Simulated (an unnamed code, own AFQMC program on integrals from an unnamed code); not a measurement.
# Co+ (quintet): AFQMC on the coupled-cluster ladder, def2-TZVPP

Aim: compute Co+ (quintet) with auxiliary-field quantum Monte Carlo on the same integrals as coupled cluster, and set the energies side by side.

Computed with the unnamed code, Gaussian basis, and an in-house AFQMC program on its integrals; all values are calculated. Level: def2-TZVPP, frozen cores.

The runs, in order: PBE (unrestricted); r2SCAN (unrestricted); PBE0 (unrestricted); B3LYP (unrestricted); CCSD(T) on ROHF; wB97M-V (unrestricted); B2PLYP (unrestricted); CCSDT(Q) on ROHF; Phaseless AFQMC, CISD trial on ROHF; Phaseless AFQMC, single-determinant trial on ROHF; Free-projection AFQMC, CISD trial on ROHF; CCSD(T) on UHF; CCSDT(Q) on UHF; CCSD(T) on UHF; Phaseless AFQMC, CISD trial on UHF; Phaseless AFQMC, single-determinant trial on UHF; Free-projection AFQMC, CISD trial on UHF.

10 further runs of the same task are left out: 1 that didn't finish, 9 set aside as unsound or not needed.

### Step 1. The atom

A free atom, in its lowest state of this spin that the program finds.

1 atom, charge 1, spin multiplicity 5.

### Step 2. PBE (unrestricted)

Contents of in.yaml:

```yaml
crystal:
  periodic: [false, false, false]
  atoms:
    - {symbol: Co, position_ang: [0.000000, 0.000000, 0.000000]}
basis:
  gaussian: {orbitals: def2-TZVPP}
total_charge: 1
magnetization: {spin_polarized: true, initial_magnetization: 4}
hamiltonian: {xc: {name: PBE}}
output: {orbitals: {seedname: orbitals}}
```

Started as:

```sh
$ dft run in.yaml --threads 1 --pin off --events-out ev --progress --plain --max-ram 5120MiB --backend cpu
```

Output:

```text
Functional definition: PBE
  name "PBE"
  cite "Perdew, Burke & Ernzerhof, Phys. Rev. Lett. 77, 3865 (1996) doi:10.1103/PhysRevLett.77.3865"
  parent pbe
  parameter kappa = 0.804
  parameter beta = 0.06672455060314922
  exchange = pbe_x(kappa = kappa, mu = beta*pi^2/3)
  correlation = pbe_c(beta = beta)
486 factors; their error is unknown
mean field evaluation 1: about -37594.8143 eV, gradient 9.4e1 eV
mean field evaluation 2: about -37384.0493 eV, gradient 2.6e2 eV
mean field evaluation 4: about -37608.6302 eV, gradient 2.5e1 eV
mean field evaluation 8: about -37610.5356 eV, gradient 9.0e-1 eV
mean field evaluation 16: about -37610.5271 eV, gradient 1.2e-4 eV
mean field evaluation 32: about -37609.3498 eV, gradient 1.3e1 eV
mean field evaluation 64: about -37610.3209 eV, gradient 1.1e0 eV
mean field evaluation 96: about -37610.5072 eV, gradient 2.4e0 eV
mean field evaluation 128: about -37610.5271 eV, gradient 5.3e-6 eV
mean field -37610.52705449 eV, -1382.1613759217 hartree, gradient 5.3e-6 eV, S^2 6.000471; 9 other end points of the search recorded, 0 dependent functions left out
reference -37610.52709768 eV, -1382.1613775087 hartree; 15, 11 occupied and 49, 53 virtual orbitals, 486 factors
Total energy: -37610.52709768 eV, -1382.1613775087 hartree
```

Wall time 4.7 s (1 thread of AMD EPYC 7R13 (Zen 3), shared host); peak memory 1.6 GiB.

From the report: ⟨S²⟩ of the determinant 6.000 (pure quintet: 6.00).

### Step 3. r2SCAN (unrestricted)

Changes to in.yaml since step 2:

```diff
@@ -8,3 +8,2 @@
 magnetization: {spin_polarized: true, initial_magnetization: 4}
-hamiltonian: {xc: {name: PBE}}
-output: {orbitals: {seedname: orbitals}}
+hamiltonian: {xc: {name: r2SCAN}}
```

Same command.

Output:

```text
Functional definition: r2SCAN
  name "r2SCAN"
  cite "Furness, Kaplan, Ning, Perdew & Sun, J. Phys. Chem. Lett. 11, 8208 (2020) doi:10.1021/acs.jpclett.0c02405"
  cite "Furness, Kaplan, Ning, Perdew & Sun, J. Phys. Chem. Lett. 11, 9248 (2020) doi:10.1021/acs.jpclett.0c03077"
  parent r2scan
  parameter k0 = 0.174
  parameter k1 = 0.065
  parameter a1 = 4.9479
  exchange = r2scan_x(k0 = k0, k1 = k1, a1 = a1)
  correlation = r2scan_c
486 factors; their error is unknown
mean field evaluation 1: about -37601.9146 eV, gradient 9.0e1 eV
mean field evaluation 2: about -37406.5263 eV, gradient 2.4e2 eV
mean field evaluation 4: about -37616.8316 eV, gradient 5.4e0 eV
mean field evaluation 8: about -37616.9885 eV, gradient 1.5e-1 eV
mean field evaluation 16: about -37616.9807 eV, gradient 4.0e-5 eV
mean field -37616.98069370 eV, -1382.3985427881 hartree, gradient 3.9e-5 eV, S^2 6.000856; 4 other end points of the search recorded, 0 dependent functions left out
reference -37616.98070972 eV, -1382.3985433770 hartree; 15, 11 occupied and 49, 53 virtual orbitals, 486 factors
Total energy: -37616.98070972 eV, -1382.3985433770 hartree
```

It took 2.4 s on 1 thread of AMD EPYC 7R13 (Zen 3), shared host; peak memory 1.6 GiB.

From the report: ⟨S²⟩ of the determinant 6.001 (pure quintet: 6.00).

### Step 4. PBE0 (unrestricted)

Changes to in.yaml since step 3:

```diff
@@ -8,2 +8,3 @@
 magnetization: {spin_polarized: true, initial_magnetization: 4}
-hamiltonian: {xc: {name: r2SCAN}}
+hamiltonian: {xc: {name: PBE0}}
+output: {orbitals: {seedname: orbitals}}
```

Launched as before.

Output:

```text
Functional definition: PBE0
  name "PBE0"
  cite "Adamo & Barone, J. Chem. Phys. 110, 6158 (1999) doi:10.1063/1.478522"
  cite "Perdew, Burke & Ernzerhof, Phys. Rev. Lett. 77, 3865 (1996) doi:10.1103/PhysRevLett.77.3865"
  parent pbe
  parameter a = 0.25
  parameter kappa = 0.804
  parameter beta = 0.06672455060314922
  exchange = (1 - a)*pbe_x(kappa = kappa, mu = beta*pi^2/3) + a*exact_x
  correlation = pbe_c(beta = beta)
571 factors; their error is unknown
mean field evaluation 1: about -37598.9835 eV, gradient 8.3e1 eV
mean field evaluation 2: about -37553.7548 eV, gradient 1.7e2 eV
mean field evaluation 4: about -37610.2831 eV, gradient 2.0e0 eV
mean field evaluation 8: about -37609.9100 eV, gradient 6.2e0 eV
mean field evaluation 16: about -37611.4289 eV, gradient 1.8e-5 eV
mean field -37611.42894549 eV, -1382.1945198046 hartree, gradient 3.7e-5 eV, S^2 6.000822; 2 other end points of the search recorded, 0 dependent functions left out
reference -37611.42897825 eV, -1382.1945210084 hartree; 15, 11 occupied and 49, 53 virtual orbitals, 571 factors
Total energy: -37611.42897825 eV, -1382.1945210084 hartree
```

It took 1.3 s on 1 thread of AMD EPYC 7R13 (Zen 3), shared host; peak memory 1.6 GiB.

From the report: ⟨S²⟩ of the determinant 6.001 (pure quintet: 6.00).

### Step 5. B3LYP (unrestricted)

Changes to in.yaml since step 4:

```diff
@@ -8,3 +8,2 @@
 magnetization: {spin_polarized: true, initial_magnetization: 4}
-hamiltonian: {xc: {name: PBE0}}
-output: {orbitals: {seedname: orbitals}}
+hamiltonian: {xc: {name: B3LYP}}
```

Same command.

Output, cut to the lines that bear on the results:

```text
Functional definition: B3LYP
  name "B3LYP"
  cite "Stephens, Devlin, Chabalowski & Frisch, J. Phys. Chem. 98, 11623 (1994) doi:10.1021/j100096a001"
  cite "Becke, Phys. Rev. A 38, 3098 (1988) doi:10.1103/PhysRevA.38.3098"
  cite "Lee, Yang & Parr, Phys. Rev. B 37, 785 (1988) doi:10.1103/PhysRevB.37.785"
  cite "Vosko, Wilk & Nusair, Can. J. Phys. 58, 1200 (1980) doi:10.1139/p80-159"
[...]
556 factors; their error is unknown
[...]
mean field -37618.57571710 eV, -1382.4571588170 hartree, gradient 2.9e-5 eV, S^2 6.001215; 4 other end points of the search recorded, 0 dependent functions left out
reference -37618.57589300 eV, -1382.4571652813 hartree; 15, 11 occupied and 49, 53 virtual orbitals, 556 factors
Total energy: -37618.57589300 eV, -1382.4571652813 hartree
```

Run time: 1.6 s. Hardware: 1 thread of AMD EPYC 7R13 (Zen 3), shared host; peak memory 1.6 GiB.

From the report: ⟨S²⟩ of the determinant 6.001 (pure quintet: 6.00).

### Step 6. CCSD(T) on ROHF

Contents of in.yaml:

```yaml
crystal:
  periodic: [false, false, false]
  atoms:
    - {symbol: Co, position_ang: [0.000000, 0.000000, 0.000000]}
basis:
  gaussian: {orbitals: def2-TZVPP}
total_charge: 1
magnetization: {spin_polarized: false, initial_magnetization: 4}
correlation: {method: ccsd_t, electrons: outside_noble_gas, hamiltonian_folder: ham}
```

Started as:

```sh
$ dft run in.yaml --threads 1 --pin off --events-out ev --progress --plain --max-ram 15360MiB --backend cuda --devices 0, --max-vram 18GiB
```

Output, cut to the lines that bear on the results:

```text
Functional definition: HF
  name "HF"
  cite "Fock, Z. Phys. 61, 126 (1930) doi:10.1007/BF01340294"
  parent pbe
[...]
451 factors; integrals over basis functions are off by at most 1.9e-4 eV
[...]
mean field -37582.85472669 eV, -1381.1444366319 hartree, gradient 9.2e-7 eV, S^2 6.000000; 8 other end points of the search recorded, 0 dependent functions left out
[...]
determinant -37582.85472669 eV, -1381.1444366319 hartree, with singles and doubles -37588.34373808 eV, -1381.3461540799 hartree
determinant -37582.43353978 eV, -1381.1289582985 hartree, with singles and doubles -37588.12434947 eV, -1381.3380916971 hartree
determinant -37581.16380431 eV, -1381.0822963806 hartree, with singles and doubles -37587.15183778 eV, -1381.3023525519 hartree
determinant -37582.85472669 eV, -1381.1444366319 hartree, with singles and doubles -37588.33289683 eV, -1381.3457556714 hartree
determinant -37582.43353978 eV, -1381.1289582985 hartree, with singles and doubles -37588.08056149 eV, -1381.3364825185 hartree
9 core orbitals not correlated: weight in the atoms' cores, before any rotation towards them, 1.000 or more for the frozen orbitals, at most 0.000 for the correlated occupied ones
reference -37582.85472669 eV, -1381.1444366319 hartree; 6, 2 occupied and 49, 53 virtual orbitals, 451 factors
second order -5.50495681 eV of doubles, -0.01437707 eV of singles
cycle   1  -5.47817084 eV  change   -7.0e-7 eV  update   5.6e-7
perturbative correction -0.12181109 eV, -0.0044764750 hartree
Total energy: -37588.45470862 eV, -1381.3502321721 hartree
```

It took 13 s on 1 × NVIDIA H100 80GB HBM3 with 1 thread of AMD EPYC 7R13 (Zen 3), shared host; peak host memory 1.6 GiB.

From the report: correlation -5.6000 eV; T1 0.012; largest double amplitude 0.02.

This run also writes the integrals to the folder ham.

### Step 7. wB97M-V (unrestricted)

Contents of in.yaml:

```yaml
crystal:
  periodic: [false, false, false]
  atoms:
    - {symbol: Co, position_ang: [0.000000, 0.000000, 0.000000]}
basis:
  gaussian: {orbitals: def2-TZVPP}
total_charge: 1
magnetization: {spin_polarized: true, initial_magnetization: 4}
hamiltonian: {xc: {name: wB97M-V}}
output: {orbitals: {seedname: orbitals}}
```

Started as:

```sh
$ dft run in.yaml --threads 1 --pin off --events-out ev --progress --plain --max-ram 5120MiB --backend cpu
```

Output, cut to the lines that bear on the results:

```text
Functional definition: wB97M-V
  name "wB97M-V"
  cite "Mardirossian & Head-Gordon, J. Chem. Phys. 144, 214110 (2016) doi:10.1063/1.4952647"
  cite "Becke, J. Chem. Phys. 107, 8554 (1997) doi:10.1063/1.475007"
  cite "Vydrov & Van Voorhis, J. Chem. Phys. 133, 244103 (2010) doi:10.1063/1.3521275"
  # Of w^i u^j: cxij and so on, Table III.
[...]
  gx(w, u) = 1 - cx + cx01*u + cx10*w
  gss(w, u) = css00 + css04*u^4 + css10*w + css20*w^2 + css43*w^4*u^3
  gos(w, u) = cos00 + cos10*w + (cos20 + cos21*u)*w^2 + (cos60 + cos61*u)*w^6
[...]
      + integral(e_c_pw_mod_opposite_spin*gos(b97_w_opposite, b97_u_opposite)) + vv10(b, c)
541 factors; their error is unknown
63 factors; integrals over basis functions are off by at most 8.3e-5 eV
[...]
mean field -37615.35750229 eV, -1382.3388916041 hartree, gradient 2.4e-5 eV, S^2 6.001839; 5 other end points of the search recorded, 0 dependent functions left out
reference -37615.35754079 eV, -1382.3388930191 hartree; 15, 11 occupied and 49, 53 virtual orbitals, 541 factors
Total energy: -37615.35754079 eV, -1382.3388930191 hartree
```

Wall time 4.8 s (1 thread of AMD EPYC 7R13 (Zen 3), shared host); peak memory 1.6 GiB.

From the report: ⟨S²⟩ of the determinant 6.002 (pure quintet: 6.00).

### Step 8. B2PLYP (unrestricted)

Changes to in.yaml since step 7:

```diff
@@ -8,3 +8,3 @@
 magnetization: {spin_polarized: true, initial_magnetization: 4}
-hamiltonian: {xc: {name: wB97M-V}}
-output: {orbitals: {seedname: orbitals}}
+hamiltonian: {xc: {name: B2PLYP}}
+correlation: {electrons: outside_noble_gas}
```

Same command.

Output, cut to the lines that bear on the results:

```text
Functional definition: B2PLYP
  name "B2PLYP"
  cite "Grimme, J. Chem. Phys. 124, 034108 (2006) doi:10.1063/1.2148954"
  cite "Becke, Phys. Rev. A 38, 3098 (1988) doi:10.1103/PhysRevA.38.3098"
  cite "Lee, Yang & Parr, Phys. Rev. B 37, 785 (1988) doi:10.1103/PhysRevB.37.785"
[...]
451 factors; integrals over basis functions are off by at most 1.9e-4 eV
[...]
mean field -37608.33231360 eV, -1382.0807206817 hartree, gradient 7.9e-6 eV, S^2 6.001862; 6 other end points of the search recorded, 0 dependent functions left out
9 core orbitals not correlated: weight in the atoms' cores, before any rotation towards them, 1.000 or more for the frozen orbitals, at most 0.000 for the correlated occupied ones
reference -37608.33242100 eV, -1382.0807246286 hartree; 6, 2 occupied and 49, 53 virtual orbitals, 451 factors
second order -6.40901194 eV of doubles, -0.00000000 eV of singles
Total energy: -37610.06285423 eV, -1382.1443168766 hartree
```

Run time: 2.7 s. Hardware: 1 thread of AMD EPYC 7R13 (Zen 3), shared host; peak memory 1.6 GiB.

From the report: ⟨S²⟩ of the determinant 6.002 (pure quintet: 6.00).

### Step 9. CCSDT(Q) on ROHF

Contents of in.yaml:

```yaml
crystal:
  periodic: [false, false, false]
  atoms:
    - {symbol: Co, position_ang: [0.000000, 0.000000, 0.000000]}
basis:
  gaussian: {orbitals: def2-TZVPP}
total_charge: 1
magnetization: {spin_polarized: false, initial_magnetization: 4}
correlation: {method: ccsdt_q, electrons: outside_noble_gas}
```

Started as:

```sh
$ dft run in.yaml --threads 1 --pin off --events-out ev --progress --plain --max-ram 15360MiB --backend cuda --devices 0, --max-vram 18GiB
```

Output, cut to the lines that bear on the results:

```text
Functional definition: HF
  name "HF"
  cite "Fock, Z. Phys. 61, 126 (1930) doi:10.1007/BF01340294"
  parent pbe
[...]
714 factors; integrals over basis functions are off by at most 3.9e-8 eV
[...]
mean field -37582.85473129 eV, -1381.1444368010 hartree, gradient 9.8e-7 eV, S^2 6.000000; 8 other end points of the search recorded, 0 dependent functions left out
[...]
determinant -37582.85473129 eV, -1381.1444368010 hartree, with singles and doubles -37588.34374319 eV, -1381.3461542676 hartree
determinant -37582.43354442 eV, -1381.1289584689 hartree, with singles and doubles -37588.12435451 eV, -1381.3380918823 hartree
determinant -37581.16380892 eV, -1381.0822965502 hartree, with singles and doubles -37587.15184364 eV, -1381.3023527673 hartree
determinant -37582.85473129 eV, -1381.1444368010 hartree, with singles and doubles -37588.33290144 eV, -1381.3457558410 hartree
determinant -37582.43354442 eV, -1381.1289584689 hartree, with singles and doubles -37588.08056614 eV, -1381.3364826897 hartree
9 core orbitals not correlated: weight in the atoms' cores, before any rotation towards them, 1.000 or more for the frozen orbitals, at most 0.000 for the correlated occupied ones
reference -37582.85473129 eV, -1381.1444368010 hartree; 6, 2 occupied and 49, 53 virtual orbitals, 714 factors
second order -5.50495775 eV of doubles, -0.01437716 eV of singles
cycle   1  -5.39260349 eV  change    1.3e-1 eV  update   4.7e-2
[...]
cycle  17  -5.60189067 eV  change   -7.4e-9 eV  update   7.3e-7
perturbative correction 0.00035385 eV, 0.0000130037 hartree
Total energy: -37588.45626811 eV, -1381.3502894822 hartree
```

Wall time 16 s (1 × NVIDIA H100 80GB HBM3 with 1 thread of AMD EPYC 7R13 (Zen 3), shared host); peak host memory 1.6 GiB.

From the report: correlation -5.6015 eV; T1 0.012; largest double amplitude 0.02.

### Step 10. Phaseless AFQMC, CISD trial on ROHF

It reads the integrals that the CCSD(T) run on this determinant wrote.

Started as:

```sh
$ afqmc ham --method phaseless --trial cisd --walkers 3400 --populations 20 --least-time 60 --time-step 0.005 --steps-per-block 50 --equilibration-blocks 40 --max-blocks 4000 --target-error 0.00017 --factor-cut 1e-05 --start spin_pure --seed 3807 --release-times 0.24,0.6,1.2,2,3,4.2 --release-step 0.04 --release-every 3 --taylor-order 6
```

Output:

```text
orbitals 55  electrons 6 2  factors 428 of 451
reference energy -1381.14443663 Eh
CCSD correlation -0.20131909 Eh in 9 cycles, weight of the determinant in the CISD state 0.9649
energy of the start -1381.345763 Eh
 block  time / (1/Eh)  mean weight  energy / Eh
     1     0.250  0.9995  -1381.346980
     2     0.500  0.9999  -1381.348623
     3     0.750  0.9997  -1381.349516
     4     1.000  1.0002  -1381.349473
     5     1.250  1.0006  -1381.349823
     6     1.500  1.0004  -1381.349936
     7     1.750  1.0002  -1381.350436
     8     2.000  1.0003  -1381.350504
     9     2.250  0.9995  -1381.350523
    10     2.500  1.0004  -1381.349929
    11     2.750  0.9998  -1381.349800
    13     3.250  0.9999  -1381.350087
    15     3.750  1.0001  -1381.350311
    17     4.250  0.9999  -1381.349904
    19     4.750  0.9998  -1381.350110
    21     5.250  1.0002  -1381.350130
    23     5.750  0.9995  -1381.350204
    25     6.250  0.9998  -1381.350126
    27     6.750  0.9997  -1381.350244
    29     7.250  1.0004  -1381.350252
    31     7.750  0.9996  -1381.349876
    33     8.250  0.9996  -1381.350248
    35     8.750  1.0001  -1381.349996
    37     9.250  0.9995  -1381.350548
    39     9.750  0.9999  -1381.350144
    41    10.250  1.0001  -1381.349767
    43    10.750  0.9999  -1381.350147
    45    11.250  0.9996  -1381.349579
    47    11.750  0.9998  -1381.349824
    49    12.250  1.0002  -1381.350214
    51    12.750  1.0001  -1381.350154
    53    13.250  1.0005  -1381.350139
    55    13.750  0.9999  -1381.350203
    57    14.250  1.0005  -1381.350286
    59    14.750  0.9990  -1381.350408
    61    15.250  1.0000  -1381.350526
    63    15.750  1.0003  -1381.350134
    65    16.250  0.9998  -1381.350320
    67    16.750  1.0000  -1381.350079
    69    17.250  1.0007  -1381.350393
    71    17.750  0.9992  -1381.350226
    73    18.250  1.0006  -1381.350013
    75    18.750  1.0003  -1381.350645
    77    19.250  0.9994  -1381.350124
    79    19.750  1.0006  -1381.349830
    81    20.250  1.0005  -1381.349664
    83    20.750  0.9997  -1381.349475
    85    21.250  1.0001  -1381.350229
    87    21.750  0.9995  -1381.349410
    89    22.250  1.0000  -1381.349756
error from the spread of 20 populations
released: time / (1/Eh)  energy / Eh  error  mean overlap
  0.24  -1381.350217  0.000057  0.9961
  0.60  -1381.350243  0.000055  0.9889
  1.20  -1381.350365  0.000074  0.9738
  2.00  -1381.350344  0.000081  0.9604
  3.00  -1381.350229  0.000147  0.9305
  4.20  -1381.349974  0.000123  0.9242
energy -1381.350066 +/- 0.000056 Eh
```

Energy -37588.4502 ± 0.0015 eV. Caveats: constraint bias not in the error.

### Step 11. Phaseless AFQMC, single-determinant trial on ROHF

It reads the integrals that the CCSD(T) run on this determinant wrote.

Started as:

```sh
$ afqmc ham --method phaseless --trial hf --walkers 3400 --populations 20 --least-time 40 --time-step 0.005 --steps-per-block 20 --equilibration-blocks 160 --max-blocks 4000 --target-error 0.0008500000000000001 --factor-cut 1e-05 --start spin_pure --seed 4593 --taylor-order 6
```

Output:

```text
orbitals 55  electrons 6 2  factors 428 of 451
reference energy -1381.14443663 Eh
CCSD correlation -0.20131909 Eh in 9 cycles, weight of the determinant in the CISD state 0.9649
energy of the start -1381.144437 Eh
 block  time / (1/Eh)  mean weight  energy / Eh
     1     0.100  1.0027  -1381.255293
     2     0.200  1.0019  -1381.297145
     3     0.300  1.0015  -1381.317020
     4     0.400  1.0008  -1381.324443
     5     0.500  1.0008  -1381.333786
     6     0.600  1.0008  -1381.332917
     7     0.700  1.0005  -1381.337385
     8     0.800  1.0001  -1381.340901
     9     0.900  0.9999  -1381.339362
    10     1.000  1.0006  -1381.344503
    13     1.300  0.9999  -1381.345228
    19     1.900  0.9997  -1381.345933
    25     2.500  0.9998  -1381.349970
    31     3.100  1.0001  -1381.350061
    37     3.700  1.0008  -1381.353169
    43     4.300  1.0003  -1381.348599
    49     4.900  0.9995  -1381.345470
    55     5.500  1.0002  -1381.350217
    61     6.100  0.9995  -1381.351570
    67     6.700  0.9995  -1381.346892
    73     7.300  1.0000  -1381.348403
    79     7.900  0.9998  -1381.353522
    85     8.500  1.0001  -1381.347025
    91     9.100  1.0001  -1381.345622
    97     9.700  0.9996  -1381.348734
   103    10.300  0.9994  -1381.345195
   109    10.900  1.0001  -1381.345326
   115    11.500  0.9998  -1381.348427
   121    12.100  0.9997  -1381.345262
   127    12.700  0.9998  -1381.345053
   133    13.300  1.0003  -1381.346322
   139    13.900  1.0007  -1381.344032
   145    14.500  1.0010  -1381.343577
   151    15.100  1.0003  -1381.347235
   157    15.700  1.0006  -1381.348612
   163    16.300  1.0000  -1381.350721
   169    16.900  1.0000  -1381.346675
   175    17.500  1.0006  -1381.352322
   181    18.100  0.9999  -1381.343817
   187    18.700  0.9994  -1381.346259
   193    19.300  0.9996  -1381.347384
   199    19.900  0.9996  -1381.348932
   205    20.500  1.0006  -1381.342839
   211    21.100  0.9996  -1381.347926
   217    21.700  1.0002  -1381.349328
   223    22.300  1.0003  -1381.348498
   229    22.900  0.9995  -1381.348677
   235    23.500  1.0002  -1381.349715
error from the spread of 20 populations
energy -1381.347946 +/- 0.000677 Eh
```

Energy -37588.3925 ± 0.0184 eV. Caveats: constraint bias not in the error.

### Step 12. Free-projection AFQMC, CISD trial on ROHF

It reads the integrals that the CCSD(T) run on this determinant wrote.

Started as:

```sh
$ afqmc ham --method free --trial cisd --walkers 3400 --time-step 0.03 --max-blocks 4000 --target-error 0.00034 --factor-cut 1e-05 --seed 2238 --times 0,0.3,0.6,1.2,1.8,2.4,3.6,4.8,6 --taylor-order 8
```

Output:

```text
orbitals 55  electrons 6 2  factors 428 of 451
reference energy -1381.14443663 Eh
CCSD correlation -0.20131909 Eh in 9 cycles, weight of the determinant in the CISD state 0.9649
repeat  energy at the last time / Eh  error
    10  -1381.349802  0.000173
    20  -1381.349995  0.000143
    30  -1381.350135  0.000121
time / (1/Eh)  energy / Eh  error  mean overlap
  0.00  -1381.345796  0.000012  1.0365
  0.30  -1381.349525  0.000031  1.0341
  0.60  -1381.349956  0.000032  1.0314
  1.20  -1381.350143  0.000030  1.0283
  1.80  -1381.350284  0.000049  1.0197
  2.40  -1381.350325  0.000044  1.0087
  3.60  -1381.350230  0.000058  0.9990
  4.80  -1381.350376  0.000086  0.9874
  6.00  -1381.350136  0.000117  0.9660
energy -1381.350136 +/- 0.000117 Eh
```

Hardware: 1 × NVIDIA H100 80GB HBM3 with 2 threads of AMD EPYC 7R13 (Zen 3), shared host.

Energy -37588.4521 ± 0.0032 eV. Caveats: remainder of the start not in the error.

[end of part 1 of 2]
